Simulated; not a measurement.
# BN: a frozen normal mode, part 2 of 2

Aim: for BN, trace the energy along mode 8.

DFT r2SCAN, scalar-relativistic, plane waves, PAW. The steps go on from the part before.

## 9. Point x = -0.225 Å

File input.yaml:

```yaml
crystal:
  lattice:
    - [2.5439665234, 0.0, 0.0]
    - [-1.2719832617, 2.2031396356, 0.0]
    - [0.0, 0.0, 8.4154898692]
  atoms:
    - { symbol: B, position: [0.5741288106, 0.2655909211, 0.4998997955] }
    - { symbol: B, position: [0.5741288106, 0.2655909211, 0.9998997955] }
    - { symbol: B, position: [0.4258711894, 0.7344090789, 0.2498997955] }
    - { symbol: B, position: [0.4258711894, 0.7344090789, 0.7498997955] }
    - { symbol: "N", position: [0.7653137553, 0.4055480142, 0.3126002045] }
    - { symbol: "N", position: [0.7653137553, 0.4055480142, 0.8126002045] }
    - { symbol: "N", position: [0.2346862447, 0.5944519858, 0.0626002045] }
    - { symbol: "N", position: [0.2346862447, 0.5944519858, 0.5626002045] }
basis:
  ecutwfc: 500
kpoints:
  mp_grid: { grid: [12, 12, 4] }
hamiltonian:
  xc: r2scan
scf:
  occupations: { method: gaussian, width: 0.05 }
output:
  forces: true
  stress: true
  eigenvalues: true
```

Started as:

```bash
$ dft run input.yaml --threads 2 --pin off --max-ram 5120MiB --backend cpu --events-out ev --progress --plain --runs-dir out
```

The log of the run, cut to the lines that bear on the results:

```text
[...]
SCF converged after 6 iterations
Free energy (F): -2173.770575 eV
[...]
E sigma→0 (E₀):  -2173.770575 eV
Fermi energy:    13.956164 eV
[...]
--- Forces (eV/Å), atoms counted from 1 ---
  atom   1  B      1.09242174     1.30995389     0.18633004
  atom   2  B      1.09242174     1.30995389     0.18633004
  atom   3  B     -1.09242174    -1.30995389     0.18633004
  atom   4  B     -1.09242174    -1.30995389     0.18633004
  atom   5  N     -2.34339598    -2.02042223    -0.18635795
  atom   6  N     -2.34339598    -2.02042223    -0.18635795
  atom   7  N      2.34339598     2.02042223    -0.18635795
  atom   8  N      2.34339598     2.02042223    -0.18635795
[...]
--- Stress (GPa, compression-positive) ---
        2.005567      -0.930277       0.000000
       -0.930261     -11.789605       0.000000
        0.000000       0.000000       8.769822
  P = ⅓ Tr σ = -0.3381 GPa (-3.381 kbar)
--- Band table (eV; the first three rows and the last of 222) ---
  k-point 0: bands = ["-10.2317", "-8.7040", "-8.7040", "-5.9303", "0.0703", "5.5324", "5.5324", "9.1512", "9.5865", "9.9472", "9.9472", "10.1543", "10.1543", "10.6026", "10.9637", "11.6088", "19.7974", "20.2092", "20.8488", "20.8488", "21.0104", "21.4002", "21.6899"]
[...]
```

It took 11 s on 2 threads of Intel Xeon 6975P-C (Granite Rapids), shared host; peak memory 0.68 GiB.

## 10. At x = 0.150 Å

File input.yaml:

```yaml
crystal:
  lattice:
    - [2.5439665234, 0.0, 0.0]
    - [-1.2719832617, 2.2031396356, 0.0]
    - [0.0, 0.0, 8.4154898692]
  atoms:
    - { symbol: B, position: [0.7283585707, 0.3784949415, 0.4998997955] }
    - { symbol: B, position: [0.7283585707, 0.3784949415, 0.9998997955] }
    - { symbol: B, position: [0.2716414293, 0.6215050585, 0.2498997955] }
    - { symbol: B, position: [0.2716414293, 0.6215050585, 0.7498997955] }
    - { symbol: "N", position: [0.6009019409, 0.2851902127, 0.3126002045] }
    - { symbol: "N", position: [0.6009019409, 0.2851902127, 0.8126002045] }
    - { symbol: "N", position: [0.3990980591, 0.7148097873, 0.0626002045] }
    - { symbol: "N", position: [0.3990980591, 0.7148097873, 0.5626002045] }
basis:
  ecutwfc: 500
kpoints:
  mp_grid: { grid: [12, 12, 4] }
hamiltonian:
  xc: r2scan
scf:
  occupations: { method: gaussian, width: 0.05 }
output:
  forces: true
  stress: true
  eigenvalues: true
```

Started as:

```bash
$ dft run input.yaml --threads 2 --pin off --max-ram 5120MiB --backend cpu --events-out ev --progress --plain --runs-dir out
```

The log of the run, cut to the lines that bear on the results:

```text
Warning: RAYON_NUM_THREADS=2 ignored (pool sized by the plan → 2); use --threads N
[...]
[... 4 set-up lines as earlier in the session ...]
[...]
Crystal: 8 atoms, lattice volume = 47.166 Å³
Basis set: ecut = 500 eV, 1195 PW (Γ), exchange–correlation on 80×80×256 points (64 copies of the dense FFT grid, shifted against one another)
Bands: 24, of which v1, the nominal top of the filled ones, is band 16 counted from 1 (15 counted from 0)
[... 2 set-up lines as earlier in the session ...]
k-points: 222 of 576 (time reversal used)
[...]
SCF converged after 6 iterations
Free energy (F): -2174.951404 eV
[...]
E sigma→0 (E₀):  -2174.951404 eV
Fermi energy:    13.967088 eV
[...]
--- Forces (eV/Å), atoms counted from 1 ---
  atom   1  B     -1.01419702    -0.91010063     0.07152545
  atom   2  B     -1.01419702    -0.91010063     0.07152545
  atom   3  B      1.01419702     0.91010063     0.07152545
  atom   4  B      1.01419702     0.91010063     0.07152545
  atom   5  N      1.19127155     1.32366238    -0.07157451
  atom   6  N      1.19127155     1.32366238    -0.07157451
  atom   7  N     -1.19127155    -1.32366238    -0.07157451
  atom   8  N     -1.19127155    -1.32366238    -0.07157451
[...]
--- Stress (GPa, compression-positive) ---
       -6.444422      -7.813986       0.000000
       -7.813982       2.105316       0.000000
        0.000000       0.000000       2.801410
  P = ⅓ Tr σ = -0.5126 GPa (-5.126 kbar)
--- Band table (eV; the first three rows and the last of 222) ---
[... band rows left out ...]
[...]
```

Run time: 11 s. Hardware: 2 threads of Intel Xeon 6975P-C (Granite Rapids), shared host; peak memory 0.7 GiB.

## 11. Point x = -0.075 Å

File input.yaml:

```yaml
crystal:
  lattice:
    - [2.5439665234, 0.0, 0.0]
    - [-1.2719832617, 2.2031396356, 0.0]
    - [0.0, 0.0, 8.4154898692]
  atoms:
    - { symbol: B, position: [0.6358207147, 0.3107525293, 0.4998997955] }
    - { symbol: B, position: [0.6358207147, 0.3107525293, 0.9998997955] }
    - { symbol: B, position: [0.3641792853, 0.6892474707, 0.2498997955] }
    - { symbol: B, position: [0.3641792853, 0.6892474707, 0.7498997955] }
    - { symbol: "N", position: [0.6995490295, 0.3574048936, 0.3126002045] }
    - { symbol: "N", position: [0.6995490295, 0.3574048936, 0.8126002045] }
    - { symbol: "N", position: [0.3004509705, 0.6425951064, 0.0626002045] }
    - { symbol: "N", position: [0.3004509705, 0.6425951064, 0.5626002045] }
basis:
  ecutwfc: 500
kpoints:
  mp_grid: { grid: [12, 12, 4] }
hamiltonian:
  xc: r2scan
scf:
  occupations: { method: gaussian, width: 0.05 }
output:
  forces: true
  stress: true
  eigenvalues: true
```

Started as:

```bash
$ dft run input.yaml --threads 2 --pin off --max-ram 5120MiB --backend cpu --events-out ev --progress --plain --runs-dir out
```

The log of the run, cut to the lines that bear on the results:

```text
[...]
SCF converged after 6 iterations
Free energy (F): -2175.640679 eV
[...]
E sigma→0 (E₀):  -2175.640679 eV
Fermi energy:    14.062376 eV
[...]
--- Forces (eV/Å), atoms counted from 1 ---
  atom   1  B      0.43996074     0.46687422     0.01039140
  atom   2  B      0.43996074     0.46687422     0.01039140
  atom   3  B     -0.43996074    -0.46687422     0.01039140
  atom   4  B     -0.43996074    -0.46687422     0.01039140
  atom   5  N     -0.68465123    -0.65327361    -0.01041385
  atom   6  N     -0.68465123    -0.65327361    -0.01041385
  atom   7  N      0.68465123     0.65327361    -0.01041385
  atom   8  N      0.68465123     0.65327361    -0.01041385
[...]
--- Stress (GPa, compression-positive) ---
        1.510544       1.128338       0.000000
        1.128341      -2.539800       0.000000
        0.000000       0.000000       0.591430
  P = ⅓ Tr σ = -0.1459 GPa (-1.459 kbar)
--- Band table (eV; the first three rows and the last of 222) ---
  k-point 0: bands = ["-10.2833", "-8.7750", "-8.7750", "-6.0388", "-0.1012", "5.2712", "5.2712", "8.9453", "9.1228", "9.9614", "9.9614", "10.0137", "10.0137", "11.0061", "11.0556", "11.2460", "19.9875", "20.5026", "20.5652", "21.3043", "21.3043", "21.6394", "21.8694"]
[...]
```

Wall time 11 s (2 threads of Intel Xeon 6975P-C (Granite Rapids), shared host); peak memory 0.69 GiB.

## 12. Point x = 0.263 Å

File input.yaml:

```yaml
crystal:
  lattice:
    - [2.5439665234, 0.0, 0.0]
    - [-1.2719832617, 2.2031396356, 0.0]
    - [0.0, 0.0, 8.4154898692]
  atoms:
    - { symbol: B, position: [0.7746274987, 0.4123661476, 0.4998997955] }
    - { symbol: B, position: [0.7746274987, 0.4123661476, 0.9998997955] }
    - { symbol: B, position: [0.2253725013, 0.5876338524, 0.2498997955] }
    - { symbol: B, position: [0.2253725013, 0.5876338524, 0.7498997955] }
    - { symbol: "N", position: [0.5515783966, 0.2490828723, 0.3126002045] }
    - { symbol: "N", position: [0.5515783966, 0.2490828723, 0.8126002045] }
    - { symbol: "N", position: [0.4484216034, 0.7509171277, 0.0626002045] }
    - { symbol: "N", position: [0.4484216034, 0.7509171277, 0.5626002045] }
basis:
  ecutwfc: 500
kpoints:
  mp_grid: { grid: [12, 12, 4] }
hamiltonian:
  xc: r2scan
scf:
  occupations: { method: gaussian, width: 0.05 }
output:
  forces: true
  stress: true
  eigenvalues: true
```

Started as:

```bash
$ dft run input.yaml --threads 2 --pin off --max-ram 5120MiB --backend cpu --events-out ev --progress --plain --runs-dir out
```

The log of the run, cut to the lines that bear on the results:

```text
[...]
SCF converged after 7 iterations
Free energy (F): -2173.103259 eV
[...]
E sigma→0 (E₀):  -2173.103259 eV
Fermi energy:    13.609051 eV
[...]
--- Forces (eV/Å), atoms counted from 1 ---
  atom   1  B     -1.73324792    -1.43897109     0.35893318
  atom   2  B     -1.73324792    -1.43897109     0.35893318
  atom   3  B      1.73324792     1.43897109     0.35893318
  atom   4  B      1.73324792     1.43897109     0.35893318
  atom   5  N      1.87328070     2.32512457    -0.35896116
  atom   6  N      1.87328070     2.32512457    -0.35896116
  atom   7  N     -1.87328070    -2.32512457    -0.35896116
  atom   8  N     -1.87328070    -2.32512457    -0.35896116
[...]
--- Stress (GPa, compression-positive) ---
      -14.996845     -18.496967       0.000000
      -18.496956       1.400821       0.000000
        0.000000       0.000000      11.543141
  P = ⅓ Tr σ = -0.6843 GPa (-6.843 kbar)
--- Band table (eV; the first three rows and the last of 222) ---
  k-point 0: bands = ["-10.2002", "-8.6734", "-8.6734", "-5.9122", "0.1581", "5.6128", "5.6128", "9.0457", "9.8541", "10.0023", "10.0023", "10.1356", "10.1356", "10.2979", "11.2689", "11.7270", "19.8264", "20.0508", "20.1036", "20.2530", "20.2530", "20.5345", "21.8459"]
[...]
```

Run time: 12 s. Hardware: 2 threads of Intel Xeon 6975P-C (Granite Rapids), shared host; peak memory 0.68 GiB.

## 13. Results of the scan

The scan, with free energies counted from the undisturbed cell:

```
 x (Å)  ΔE (meV/cell)  force along the mode (eV/Å)  pressure (GPa)  gap on the mesh (eV)
-0.300         3726.1                       24.458             0.6                  3.66
-0.225         2101.8                       18.717            -0.3                  4.70
-0.150          931.0                       12.471            -0.4                  5.44
-0.075          231.7                        6.191            -0.1                  5.63
 0.000            0.0                        0.000             0.0                  5.75
 0.075          230.8                       -6.152            -0.2                  5.58
 0.150          921.0                      -12.219            -0.5                  5.27
 0.225         2053.0                      -17.847            -0.7                  4.40
 0.263         2769.1                      -20.292            -0.7                  3.76
 0.300         3570.0                      -22.350            -0.5                  3.04
```

## 14. Summary of results

This closing draws on all 2 parts.

```
                                          quantity     value
                   harmonic wavenumber of the mode  487 cm⁻¹
the same from the force at an amplitude of 0.075 Å  488 cm⁻¹
```

In words: The force at the smallest amplitude gives 488 cm⁻¹ against 487 cm⁻¹ from the phonon run, so the curve is close to a parabola there. No sampled point lies below the undisturbed cell. The gap on the mesh stays between 3.04 and 5.75 eV.
